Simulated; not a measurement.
# Rb6N: one candidate of a structure search, part 2 of 3

The task: take a trial cell of Rb6N to zero force and stress.

DFT PBE, scalar-relativistic, plane waves, PAW.

### 4 A loose first relaxation

Contents of input.yaml:

```yaml
crystal:
  lattice:
    - [-4.46410736, 4.46410736, 4.46410736]
    - [4.46410736, -4.46410736, 4.46410736]
    - [4.46410736, 4.46410736, -4.46410736]
  atoms:
    - { symbol: Rb, position: [0.0, 0.29139286, 0.29139286] }
    - { symbol: Rb, position: [0.0, 0.70860714, 0.70860714] }
    - { symbol: Rb, position: [0.29139286, 0.0, 0.29139286] }
    - { symbol: Rb, position: [0.70860714, 0.0, 0.70860714] }
    - { symbol: Rb, position: [0.29139286, 0.29139286, 0.0] }
    - { symbol: Rb, position: [0.70860714, 0.70860714, 0.0] }
    - { symbol: "N", position: [0.0, 0.0, 0.0] }
basis:
  ecutwfc: 420
kpoints:
  mp_grid: { grid: [4, 4, 4] }
hamiltonian:
  xc: pbe
scf:
  occupations: { method: gaussian, width: 0.1 }
  lower_state_search: "off"
output:
  forces: true
  stress: true
  eigenvalues: true
relax:
  adjacent_minimum: "off"
  f_tol: 0.04
  max_steps: 70
  cell: { stress_tol: 0.4 }
```

Run with:

```sh
dft run input.yaml --threads 1 --pin off --max-ram 2048MiB --backend cpu --events-out ev --progress --plain --runs-dir out
```

The log of the run:

```text
Warning: RAYON_NUM_THREADS=1 ignored (pool sized by the plan → 1); use --threads N
Engine: dft, x86_64-unknown-linux-gnu
Pseudopotentials: kind: paw
Pseudopotential: Rb, paw, valence charge 9, recommended cutoff 420 eV (normal), Rb.paw
Pseudopotential: N, paw, valence charge 5, recommended cutoff 420 eV (normal), N.paw
Functional definition: PBE
  parameter kappa = 0.804
  parameter beta = 0.06672455060314922
  exchange = pbe_x(kappa = kappa, mu = beta*pi^2/3)
  correlation = pbe_c(beta = beta)
Crystal: 7 atoms, lattice volume = 355.847 Å³
Basis set: ecut = 420 eV, 6963 PW (Γ), exchange–correlation on 108×108×108 points (8 copies of the dense FFT grid, shifted against one another)
Bands: 37, of which v1, the nominal top of the filled ones, is band 30 counted from 1 (29 counted from 0)
Symmetry: 48 space group operations
Space group: Im-3m (ITA 229), of the structure as read, at distance tolerance 7.1e-5 Å
k-points: 8 of 64
Non-local potential: Rb, projectors of the file, l = 0: 3, l = 1: 2, l = 2: 2
Non-local potential: N, projectors of the file, l = 0: 2, l = 1: 2, l = 2: 1
PAW form: soft (Blöchl's): semilocal exchange-correlation on the pseudo side does not see the compensation charge
PAW one-centre angular grid: Rb, 110 points (default); XC on 64 Gauss nodes
PAW one-centre angular grid: N, 110 points (default); XC on 64 Gauss nodes
Initial density: superposition of atomic densities (neutral atoms: chi_scale 0, normalization atom), corrected by the library's trained network
Initial wavefunctions: pseudopotential atomic-orbital guess
Functional: x = pbe(κ = 0.804, μ = 0.2195149727645171), c = pbe(β = 0.06672455060314922)
SCF iter   1: F=—  HF=-19985.589350 eV  |F-HF|=—  |Δ(HF+E_count)|=         —  Δρ=2.19e-2  dr2=4.79e0  ethr=1.77e-3  ⟨swp⟩=8.5  Hψ=1371  notcnv=0
preconditioner: auto → Resta (q_TF=auto, 2.022 Å⁻¹)  ε∞=2.4  [insulator: Δε(μ)=0.122 eV  Ē_g=11.237 eV  σ=0.100 eV  W_gap=0.61  n_scr=54 (ndim 8)  ℏωp=13.2 eV  f_vac=0.000  D(μ)=8.44/eV (n_scr^D=54)  ε∞_Penn≈2.4]
SCF iter   2: F=—  HF=-19985.327154 eV  |F-HF|=—  |Δ(HF+E_count)|=   2.62e-1  Δρ=8.29e-3  dr2=4.64e-1  ethr=1.77e-3  ⟨swp⟩=1.4  Hψ=366  notcnv=0  defer=2
SCF iter   3: F=—  HF=-19985.296637 eV  |F-HF|=—  |Δ(HF+E_count)|=   3.05e-2  Δρ=2.22e-3  dr2=3.28e-2  ethr=7.86e-4  ⟨swp⟩=2.0  Hψ=337  notcnv=0  defer=6
SCF iter   4: F=—  HF=-19985.297115 eV  |F-HF|=—  |Δ(HF+E_count)|=   4.78e-4  Δρ=3.17e-4  dr2=3.01e-4  ethr=5.57e-5  ⟨swp⟩=2.0  Hψ=319  notcnv=0  defer=6
SCF iter   5: F=—  HF=-19985.297645 eV  |F-HF|=—  |Δ(HF+E_count)|=   5.30e-4  Δρ=1.04e-4  dr2=9.65e-5  ethr=5.11e-7  ⟨swp⟩=2.0  Hψ=477  notcnv=0  defer=6
SCF iter   6: F=—  HF=-19985.297531 eV  |F-HF|=—  |Δ(HF+E_count)|=   1.15e-4  Δρ=3.40e-5  dr2=1.17e-5  ethr=1.64e-7  ⟨swp⟩=1.9  Hψ=313  notcnv=0  defer=6
SCF iter   7: F=—  HF=-19985.297530 eV  |F-HF|=—  |Δ(HF+E_count)|=   6.27e-7  Δρ=6.86e-6  dr2=4.97e-7  ethr=1.98e-8  ⟨swp⟩=2.0  Hψ=309  notcnv=0  defer=6
SCF iter   8: F=-19985.297530 eV  HF=-19985.297530 eV  |F-HF|=2.23e-9  |Δ(HF+E_count)|=   1.68e-8  Δρ=7.13e-7  dr2=6.16e-9  ethr=1.69e-10  ⟨swp⟩=11.8  Hψ=1499  notcnv=0
SCF 1 converged in 8 iterations: F = -19985.297530 eV  dr2 = 6.16e-9
relax step   1: F+E_penalty+E_count = -19985.29753008 eV  Δ(F+E_penalty+E_count) = +0.000e0 eV  max|allowed force component| = 6.807e-1 eV/Å  Δτ_max = 0.0000 Å  P = +2.970 GPa  Ω = 355.847 Å³  (8 SCF iters, dr2 threshold 1.00e-7 eV, accepted)
Crystal: 7 atoms, lattice volume = 410.169 Å³
Basis set: ecut = 420 eV, 8007 PW (Γ), exchange–correlation on 108×108×108 points (8 copies of the dense FFT grid, shifted against one another)
Initial density: handed on by an earlier stage of this run
Initial wavefunctions: those handed on with the density
SCF iter   1: F=—  HF=-19987.027752 eV  |F-HF|=—  |Δ(HF+E_count)|=         —  Δρ=4.81e-2  dr2=2.74e1  ethr=3.10e-3  ⟨swp⟩=7.9  Hψ=1187  notcnv=0
preconditioner: auto → Kerker (q_TF=auto, 1.975 Å⁻¹)  [metal: Δε(μ)=0.023 eV  Ē_g=1.644 eV  σ=0.100 eV  W_gap=0.13  n_scr=54 (ndim 8)  ℏωp=5.5 eV  f_vac=0.000  D(μ)=10.83/eV (n_scr^D=78)]
SCF iter   2: F=—  HF=-19985.952725 eV  |F-HF|=—  |Δ(HF+E_count)|=    1.08e0  Δρ=1.28e-2  dr2=1.34e0  ethr=3.10e-3  ⟨swp⟩=2.2  Hψ=423  notcnv=0
preconditioner: auto → Resta (q_TF=auto, 1.975 Å⁻¹)  ε∞=9.9  [insulator: Δε(μ)=0.166 eV  Ē_g=1.842 eV  σ=0.100 eV  W_gap=0.65  n_scr=54 (ndim 8)  ℏωp=5.5 eV  f_vac=0.000  D(μ)=8.01/eV (n_scr^D=42)  ε∞_Penn≈9.9]
SCF iter   3: F=—  HF=-19985.896412 eV  |F-HF|=—  |Δ(HF+E_count)|=   5.63e-2  Δρ=4.58e-3  dr2=1.51e-1  ethr=2.27e-3  ⟨swp⟩=1.2  Hψ=295  notcnv=0  defer=1
SCF iter   4: F=—  HF=-19985.900852 eV  |F-HF|=—  |Δ(HF+E_count)|=   4.44e-3  Δρ=8.26e-4  dr2=3.78e-3  ethr=2.56e-4  ⟨swp⟩=2.0  Hψ=334  notcnv=0  defer=3
SCF iter   5: F=—  HF=-19985.901081 eV  |F-HF|=—  |Δ(HF+E_count)|=   2.29e-4  Δρ=1.86e-4  dr2=1.76e-4  ethr=6.40e-6  ⟨swp⟩=2.0  Hψ=353  notcnv=0  defer=3
SCF iter   6: F=—  HF=-19985.900995 eV  |F-HF|=—  |Δ(HF+E_count)|=   8.63e-5  Δρ=3.76e-5  dr2=1.41e-5  ethr=2.99e-7  ⟨swp⟩=2.0  Hψ=337  notcnv=0  defer=3
SCF iter   7: F=—  HF=-19985.900998 eV  |F-HF|=—  |Δ(HF+E_count)|=   3.82e-6  Δρ=1.76e-5  dr2=2.68e-6  ethr=2.40e-8  ⟨swp⟩=2.0  Hψ=479  notcnv=0  defer=3
SCF iter   8: F=-19985.900999 eV  HF=-19985.900999 eV  |F-HF|=1.91e-8  |Δ(HF+E_count)|=   1.05e-7  Δρ=2.55e-6  dr2=5.54e-8  ethr=1.19e-9  ⟨swp⟩=10.2  Hψ=1412  notcnv=0
SCF 2 converged in 8 iterations: F = -19985.900999 eV  dr2 = 5.54e-8
relax step   2: F+E_penalty+E_count = -19985.90099860 eV  Δ(F+E_penalty+E_count) = -6.035e-1 eV  max|allowed force component| = 3.395e-1 eV/Å  Δτ_max = 0.1226 Å  P = +0.515 GPa  Ω = 410.169 Å³  energy of the carried Pulay correction = -8.152e-3 eV  (8 SCF iters, dr2 threshold 7.00e-7 eV, accepted)
Crystal: 7 atoms, lattice volume = 446.659 Å³
Basis set: ecut = 420 eV, 8685 PW (Γ), exchange–correlation on 108×108×108 points (8 copies of the dense FFT grid, shifted against one another)
iter 1 solved again at ethr=6.26e-4 eV; its pass at ethr=3.10e-3 eV (dr2=3.69e-1 eV) is discarded
SCF iter   1: F=—  HF=-19986.132569 eV  |F-HF|=—  |Δ(HF+E_count)|=         —  Δρ=6.27e-3  dr2=3.76e-1  ethr=6.26e-4  ⟨swp⟩=1.0  Hψ=1473  notcnv=0
preconditioner: auto → Kerker (q_TF=auto, 1.947 Å⁻¹)  [metal: Δε(μ)=0.049 eV  Ē_g=2.033 eV  σ=0.100 eV  W_gap=0.27  n_scr=54 (ndim 8)  ℏωp=5.3 eV  f_vac=0.000  D(μ)=6.03/eV (n_scr^D=18)]
SCF iter   2: F=—  HF=-19986.104567 eV  |F-HF|=—  |Δ(HF+E_count)|=   2.80e-2  Δρ=2.12e-3  dr2=4.16e-2  ethr=6.26e-4  ⟨swp⟩=1.6  Hψ=305  notcnv=0
SCF iter   3: F=—  HF=-19986.102125 eV  |F-HF|=—  |Δ(HF+E_count)|=   2.44e-3  Δρ=5.53e-4  dr2=2.31e-3  ethr=7.04e-5  ⟨swp⟩=2.0  Hψ=327  notcnv=0
SCF iter   4: F=—  HF=-19986.102235 eV  |F-HF|=—  |Δ(HF+E_count)|=   1.10e-4  Δρ=4.46e-4  dr2=1.93e-3  ethr=3.92e-6  ⟨swp⟩=2.0  Hψ=342  notcnv=0
SCF iter   5: F=—  HF=-19986.102120 eV  |F-HF|=—  |Δ(HF+E_count)|=   1.15e-4  Δρ=6.09e-5  dr2=3.20e-5  ethr=3.27e-6  ⟨swp⟩=2.0  Hψ=315  notcnv=0
SCF iter   6: F=—  HF=-19986.102039 eV  |F-HF|=—  |Δ(HF+E_count)|=   8.07e-5  Δρ=4.51e-5  dr2=2.69e-5  ethr=5.43e-8  ⟨swp⟩=2.2  Hψ=392  notcnv=0
SCF iter   7: F=—  HF=-19986.102038 eV  |F-HF|=—  |Δ(HF+E_count)|=   7.42e-7  Δρ=1.44e-5  dr2=3.13e-6  ethr=4.56e-8  ⟨swp⟩=1.1  Hψ=297  notcnv=0
SCF iter   8: F=-19986.102038 eV  HF=-19986.102038 eV  |F-HF|=2.72e-8  |Δ(HF+E_count)|=   2.21e-8  Δρ=3.75e-6  dr2=1.47e-7  ethr=1.19e-9  ⟨swp⟩=8.0  Hψ=1292  notcnv=0
SCF 3 converged in 8 iterations: F = -19986.102038 eV  dr2 = 1.47e-7
relax step   3: F+E_penalty+E_count = -19986.10203805 eV  Δ(F+E_penalty+E_count) = -2.010e-1 eV  max|allowed force component| = 1.100e-1 eV/Å  Δτ_max = 0.0905 Å  P = +0.212 GPa  Ω = 446.659 Å³  energy of the carried Pulay correction = -1.301e-2 eV  (8 SCF iters, dr2 threshold 7.00e-7 eV, accepted)
Crystal: 7 atoms, lattice volume = 491.772 Å³
Basis set: ecut = 420 eV, 9693 PW (Γ), exchange–correlation on 108×108×108 points (8 copies of the dense FFT grid, shifted against one another)
iter 1 solved again at ethr=4.99e-4 eV; its pass at ethr=3.10e-3 eV (dr2=2.94e-1 eV) is discarded
SCF iter   1: F=—  HF=-19986.156135 eV  |F-HF|=—  |Δ(HF+E_count)|=         —  Δρ=5.46e-3  dr2=3.01e-1  ethr=4.99e-4  ⟨swp⟩=1.0  Hψ=1458  notcnv=0
preconditioner: auto → Kerker (q_TF=auto, 1.916 Å⁻¹)  [metal: Δε(μ)=0.050 eV  Ē_g=1.993 eV  σ=0.100 eV  W_gap=0.27  n_scr=54 (ndim 8)  ℏωp=5.0 eV  f_vac=0.000  D(μ)=6.20/eV (n_scr^D=18)]
SCF iter   2: F=—  HF=-19986.134290 eV  |F-HF|=—  |Δ(HF+E_count)|=   2.18e-2  Δρ=1.97e-3  dr2=3.55e-2  ethr=4.99e-4  ⟨swp⟩=1.5  Hψ=302  notcnv=0
SCF iter   3: F=—  HF=-19986.132544 eV  |F-HF|=—  |Δ(HF+E_count)|=   1.75e-3  Δρ=5.05e-4  dr2=2.55e-3  ethr=6.02e-5  ⟨swp⟩=2.0  Hψ=328  notcnv=0
SCF iter   4: F=—  HF=-19986.132636 eV  |F-HF|=—  |Δ(HF+E_count)|=   9.19e-5  Δρ=4.46e-4  dr2=2.04e-3  ethr=4.32e-6  ⟨swp⟩=2.0  Hψ=335  notcnv=0
SCF iter   5: F=—  HF=-19986.132489 eV  |F-HF|=—  |Δ(HF+E_count)|=   1.47e-4  Δρ=6.26e-5  dr2=6.41e-5  ethr=3.45e-6  ⟨swp⟩=2.0  Hψ=327  notcnv=0
SCF iter   6: F=—  HF=-19986.132403 eV  |F-HF|=—  |Δ(HF+E_count)|=   8.54e-5  Δρ=5.51e-5  dr2=4.61e-5  ethr=1.09e-7  ⟨swp⟩=2.0  Hψ=310  notcnv=0
SCF iter   7: F=—  HF=-19986.132402 eV  |F-HF|=—  |Δ(HF+E_count)|=   1.42e-6  Δρ=1.10e-5  dr2=1.90e-6  ethr=7.81e-8  ⟨swp⟩=1.4  Hψ=303  notcnv=0
SCF iter   8: F=-19986.132402 eV  HF=-19986.132402 eV  |F-HF|=3.02e-7  |Δ(HF+E_count)|=   2.98e-7  Δρ=6.27e-6  dr2=4.15e-7  ethr=1.19e-9  ⟨swp⟩=8.4  Hψ=1319  notcnv=0
SCF 4 converged in 8 iterations: F = -19986.132402 eV  dr2 = 4.15e-7
relax step   4: F+E_penalty+E_count = -19986.13240180 eV  Δ(F+E_penalty+E_count) = -3.036e-2 eV  max|allowed force component| = 4.980e-2 eV/Å  Δτ_max = 0.0912 Å  P = -0.047 GPa  Ω = 491.772 Å³  energy of the carried Pulay correction = -1.846e-2 eV  (8 SCF iters, dr2 threshold 7.00e-7 eV, accepted)
Crystal: 7 atoms, lattice volume = 480.265 Å³
Basis set: ecut = 420 eV, 9405 PW (Γ), exchange–correlation on 108×108×108 points (8 copies of the dense FFT grid, shifted against one another)
iter 1 solved again at ethr=5.28e-5 eV; its pass at ethr=3.10e-3 eV (dr2=3.12e-2 eV) is discarded
SCF iter   1: F=—  HF=-19986.142471 eV  |F-HF|=—  |Δ(HF+E_count)|=         —  Δρ=1.74e-3  dr2=3.19e-2  ethr=5.28e-5  ⟨swp⟩=1.4  Hψ=1404  notcnv=0
preconditioner: auto → Resta (q_TF=auto, 1.924 Å⁻¹)  ε∞=8.2  [insulator: Δε(μ)=0.168 eV  Ē_g=1.889 eV  σ=0.100 eV  W_gap=0.52  n_scr=54 (ndim 8)  ℏωp=5.1 eV  f_vac=0.000  D(μ)=6.67/eV (n_scr^D=42)  ε∞_Penn≈8.2]
SCF iter   2: F=—  HF=-19986.140468 eV  |F-HF|=—  |Δ(HF+E_count)|=   2.00e-3  Δρ=6.34e-4  dr2=3.45e-3  ethr=5.28e-5  ⟨swp⟩=1.1  Hψ=299  notcnv=0
preconditioner: auto → Kerker (q_TF=auto, 1.924 Å⁻¹)  [metal: Δε(μ)=0.155 eV  Ē_g=1.907 eV  σ=0.100 eV  W_gap=0.49  n_scr=54 (ndim 8)  ℏωp=5.1 eV  f_vac=0.000  D(μ)=6.55/eV (n_scr^D=42)]
SCF iter   3: F=—  HF=-19986.140268 eV  |F-HF|=—  |Δ(HF+E_count)|=   1.99e-4  Δρ=1.00e-4  dr2=7.63e-5  ethr=5.85e-6  ⟨swp⟩=2.0  Hψ=326  notcnv=0
SCF iter   4: F=—  HF=-19986.140180 eV  |F-HF|=—  |Δ(HF+E_count)|=   8.81e-5  Δρ=2.81e-5  dr2=8.39e-6  ethr=1.29e-7  ⟨swp⟩=2.5  Hψ=419  notcnv=0
SCF iter   5: F=—  HF=-19986.140180 eV  |F-HF|=—  |Δ(HF+E_count)|=   3.37e-7  Δρ=1.28e-5  dr2=1.74e-6  ethr=1.42e-8  ⟨swp⟩=2.0  Hψ=486  notcnv=0
SCF iter   6: F=—  HF=-19986.140180 eV  |F-HF|=—  |Δ(HF+E_count)|=   1.51e-7  Δρ=4.21e-6  dr2=2.47e-7  ethr=2.95e-9  ⟨swp⟩=1.8  Hψ=309  notcnv=0
SCF iter   7: F=-19986.140180 eV  HF=-19986.140180 eV  |F-HF|=5.33e-9  |Δ(HF+E_count)|=   8.19e-8  Δρ=1.49e-6  dr2=2.51e-8  ethr=2.63e-10  ⟨swp⟩=5.6  Hψ=1075  notcnv=0
SCF 5 converged in 7 iterations: F = -19986.140180 eV  dr2 = 2.51e-8
relax step   5: F+E_penalty+E_count = -19986.14018032 eV  Δ(F+E_penalty+E_count) = -7.779e-3 eV  max|allowed force component| = 4.816e-3 eV/Å  Δτ_max = 0.0251 Å  P = -0.004 GPa  Ω = 480.265 Å³  energy of the carried Pulay correction = -1.712e-2 eV  (7 SCF iters, dr2 threshold 1.55e-7 eV, accepted)
Basis set: ecut = 420 eV, 9405 PW (Γ), exchange–correlation on 120×120×120 points (8 copies of the dense FFT grid, shifted against one another)
Initial wavefunctions: pseudopotential atomic-orbital guess (no wavefunctions were taken with the density)
iter 1 solved again at ethr=7.19e-6 eV; its pass at ethr=3.10e-3 eV (dr2=4.24e-3 eV) is discarded
SCF iter   1: F=—  HF=-19986.207466 eV  |F-HF|=—  |Δ(HF+E_count)|=         —  Δρ=9.17e-4  dr2=3.34e-3  ethr=7.19e-6  ⟨swp⟩=3.2  Hψ=2109  notcnv=0
preconditioner: auto → Kerker (q_TF=auto, 1.924 Å⁻¹)  [metal: Δε(μ)=0.030 eV  Ē_g=1.918 eV  σ=0.100 eV  W_gap=0.17  n_scr=54 (ndim 8)  ℏωp=5.1 eV  f_vac=0.000  D(μ)=6.46/eV (n_scr^D=42)]
SCF iter   2: F=—  HF=-19986.208206 eV  |F-HF|=—  |Δ(HF+E_count)|=   7.40e-4  Δρ=3.65e-4  dr2=2.46e-4  ethr=5.66e-6  ⟨swp⟩=2.0  Hψ=331  notcnv=0
SCF iter   3: F=—  HF=-19986.208621 eV  |F-HF|=—  |Δ(HF+E_count)|=   4.15e-4  Δρ=7.19e-5  dr2=6.34e-6  ethr=4.18e-7  ⟨swp⟩=2.0  Hψ=449  notcnv=0
SCF iter   4: F=—  HF=-19986.208629 eV  |F-HF|=—  |Δ(HF+E_count)|=   8.28e-6  Δρ=6.19e-6  dr2=1.29e-7  ethr=1.07e-8  ⟨swp⟩=2.0  Hψ=486  notcnv=0
SCF iter   5: F=—  HF=-19986.208938 eV  |F-HF|=—  |Δ(HF+E_count)|=   3.09e-4  Δρ=1.62e-6  dr2=2.77e-8  ethr=2.18e-10  ⟨swp⟩=2.0  Hψ=379  notcnv=0
SCF iter   6: F=—  HF=-19986.208938 eV  |F-HF|=—  |Δ(HF+E_count)|=   1.84e-9  Δρ=6.15e-7  dr2=5.07e-9  ethr=4.70e-11  ⟨swp⟩=2.0  Hψ=488  notcnv=0
SCF iter   7: F=-19986.208938 eV  HF=-19986.208938 eV  |F-HF|=8.37e-11  |Δ(HF+E_count)|=  2.84e-10  Δρ=1.53e-7  dr2=3.82e-10  ethr=7.59e-12  ⟨swp⟩=6.9  Hψ=1084  notcnv=0
SCF 6 converged in 7 iterations: F = -19986.208938 eV  dr2 = 3.82e-10
relax step   6: F+E_penalty+E_count = -19986.20893834 eV  Δ(F+E_penalty+E_count) = -6.876e-2 eV  max|allowed force component| = 3.111e-3 eV/Å  Δτ_max = 0.0000 Å  P = +0.150 GPa  Ω = 480.265 Å³  stress off target by 1.50e-1 GPa  SCF on the basis re-selected at this cell (its energy is not comparable with the rows above)  (7 SCF iters)
basis re-selected at this cell: Δ(F+E_penalty+E_count) = -6.876e-2 eV, ΔP = +0.154 GPa vs the last step (what re-selecting the basis moved, of the pressure what is left beyond the Pulay correction that the steps carried, after the strain that the cell walked since its last selection, with what the two solves' SCF thresholds leave and, on support functions, any second-order correction that the steps lacked; it is no measure of the basis error at this ecutwfc). The dense FFT grid was sized anew with the basis: this SCF ran on 60×60×60 points, the steps before it on 54×54×54, so part of this shift can come from that change (see relax.cell in the input reference). This SCF's stress stands 1.50e-1 GPa from its target on what of the cell is left free (relax.cell.stress_tol is 4.00e-1 GPa) and its largest allowed force component is 3.11e-3 eV/Å (relax.f_tol is 4.00e-2 eV/Å): within both
SCF converged after 7 iterations
Free energy (F): -19986.208938 eV
Harris-Foulkes:  -19986.208938 eV  (|F-HF|=8.37e-11)
Internal energy: -19986.176418 eV  (E = F + TS)
E sigma→0 (E₀):  -19986.192678 eV
Entropy (-TS):   -0.032520 eV (-4.646 meV/atom)
Fermi energy:    2.499220 eV
--- Per-component energies (eV) ---
  E_band       = -672.379321
  E_kinetic    = 1275.308005
  E_local      = -5017.943978  (includes V_loc(G=0)·N_el)
  E_nonlocal   = 1086.977185
  E_hartree    = 1556.999362
  E_xc         = -838.765507
  E_vxc        = -891.479271  (∫ρ·V_xc dr)
  E_paw        = -15834.077090  (= ΣΔE_a)
  E_vpaw       = -239.239177  (= ΣTr[D̂ρ^β])
  E_aug_tail   = 0.000080  (compensation charges beyond the density's cutoff)
  E_ewald      = -2214.674475
  E_smearing   = -0.032520  (= −TS)
  E_closure    = 0.000000  (closes the sum)
  Σ components = -19986.208938   (vs F -19986.208938, Δ=0.00e0)
--- Forces (eV/Å), atoms counted from 1 ---
  atom   1  Rb     0.00311082    -0.00000000     0.00000000
  atom   2  Rb    -0.00311082     0.00000000     0.00000000
  atom   3  Rb     0.00000000     0.00311082    -0.00000000
  atom   4  Rb    -0.00000000    -0.00311082    -0.00000000
  atom   5  Rb    -0.00000000     0.00000000     0.00311082
  atom   6  Rb     0.00000000     0.00000000    -0.00311082
  atom   7  N      0.00000000     0.00000000    -0.00000000
  max |Σ_I F_I| component: 9.54e-18 eV/Å
--- Stress (GPa, compression-positive) ---
        0.150023       0.000000      -0.000000
       -0.000000       0.150023       0.000000
       -0.000000       0.000000       0.150023
  P = ⅓ Tr σ = 0.1500 GPa (1.500 kbar)
--- Band table (eV; the first three rows and the last of 8) ---
  k-point 0: bands = ["-25.9214", "-25.8870", "-25.8870", "-25.8870", "-25.8826", "-25.8826", "-10.6686", "-10.1775", "-10.1775", "-10.1775", "-10.1516", "-10.1516", "-10.1516", "-10.0709", "-10.0709", "-10.0709", "-9.9569", "-9.9569", "-9.9569", "-9.8615", "-9.8615", "-9.7869", "-9.7869", "-9.7869", "-8.0299", "0.8397", "1.8826", "1.8826", "1.8826", "3.5468", "3.5468", "3.5468", "3.6752", "3.6752", "3.6752", "4.1012", "4.1012"]
  k-point 1: bands = ["-25.9190", "-25.8922", "-25.8914", "-25.8870", "-25.8806", "-25.8774", "-10.6395", "-10.1864", "-10.1858", "-10.1759", "-10.1658", "-10.1655", "-10.1483", "-10.0640", "-10.0593", "-10.0572", "-9.9659", "-9.9618", "-9.9616", "-9.8888", "-9.8838", "-9.8024", "-9.7867", "-9.7405", "-8.0078", "1.0230", "1.7946", "1.8621", "1.8754", "2.8077", "3.2668", "3.4080", "3.4347", "3.6466", "4.0550", "4.1660", "4.3381"]
  k-point 2: bands = ["-25.9161", "-25.8954", "-25.8950", "-25.8870", "-25.8796", "-25.8746", "-10.6063", "-10.1940", "-10.1924", "-10.1828", "-10.1797", "-10.1742", "-10.1449", "-10.0553", "-10.0495", "-10.0437", "-9.9766", "-9.9673", "-9.9669", "-9.9147", "-9.9021", "-9.8090", "-9.7865", "-9.7085", "-7.9862", "1.3209", "1.7100", "1.7980", "1.8673", "2.3055", "3.1536", "3.2398", "3.3988", "3.5245", "4.0021", "4.4972", "4.7081"]
  k-point 7: bands = ["-25.9207", "-25.8871", "-25.8871", "-25.8871", "-25.8829", "-25.8829", "-10.6638", "-10.1726", "-10.1726", "-10.1726", "-10.1679", "-10.1679", "-10.1679", "-10.0523", "-10.0523", "-10.0523", "-9.9599", "-9.9599", "-9.9599", "-9.8658", "-9.8658", "-9.7915", "-9.7915", "-9.7915", "-8.0259", "1.8422", "1.8422", "1.8422", "2.2718", "2.2718", "2.6223", "2.6223", "2.6223", "3.7061", "3.8637", "5.0688", "5.0688"]
--- Relaxed structure (5 steps of the walk, 5 accepted, 1 SCFs on fresh bases) ---
  F+E_penalty+E_count = -19986.20893834 eV   max|allowed force component| = 3.111e-3 eV/Å   (the final SCF, on the basis selected at the relaxed cell)
  cell:  # Å, volume = 480.2646 Å³
    - [-4.9333304174184125, 4.9333304174184125, 4.9333304174184125]
    - [4.9333304174184125, -4.9333304174184125, 4.9333304174184125]
    - [4.9333304174184125, 4.9333304174184125, -4.9333304174184125]
  atoms:
    - { symbol: Rb, position: [-5.551336906584978e-20, 0.2875763402005057, 0.2875763402005057] }
    - { symbol: Rb, position: [-5.551336906585195e-20, 0.7124236597994943, 0.7124236597994943] }
    - { symbol: Rb, position: [0.2875763402005057, -1.66540107197551e-19, 0.2875763402005057] }
    - { symbol: Rb, position: [0.7124236597994943, -1.6654010719755057e-19, 0.7124236597994943] }
    - { symbol: Rb, position: [0.2875763402005057, 0.2875763402005057, -2.220534762634006e-19] }
    - { symbol: Rb, position: [0.7124236597994943, 0.7124236597994943, -2.220534762634011e-19] }
    - { symbol: N, position: [-5.551336906585065e-20, -1.6654010719755146e-19, -2.220534762634016e-19] }
```

Run time: 44 s. Hardware: 1 thread of Intel Xeon Platinum 8488C (Sapphire Rapids), shared host; peak memory 0.67 GiB.

The steps of the relaxation:

```
step  E - E(step 1) (eV/cell)  largest force component (eV/Å)  pressure (GPa)  volume (Å³)
   1                   0.0000                          0.6807            2.97       355.85
   2                  -0.6035                          0.3395            0.52       410.17
   3                  -0.8045                          0.1100            0.21       446.66
   4                  -0.8349                          0.0498           -0.05       491.77
   5                  -0.8426                          0.0048            0.00       480.26
   6                  -0.9114                          0.0031            0.15       480.26
```

Step 1 is the start. Step 6 repeats the geometry before it on a plane-wave basis chosen anew for that cell, so its energy need not be comparable with the rows above.

Lengths and angles in the start's conventional setting:

|  | before | after | change |
| --- | --- | --- | --- |
| a (Å) | 8.928 | 9.867 | +10.5 % |
| b (Å) | 8.928 | 9.867 | +10.5 % |
| c (Å) | 8.928 | 9.867 | +10.5 % |
| volume (Å³/atom) | 50.84 | 68.61 | +35.0 % |
| shortest distance (Å) | 2.602 | 2.837 | +9.1 % |
| space group (0.01 Å) | Im-3m | Im-3m | same |

The run keeps the 48 symmetry operations of the start, so it could not have lowered the symmetry.

(Continued in part 3 of 3.)
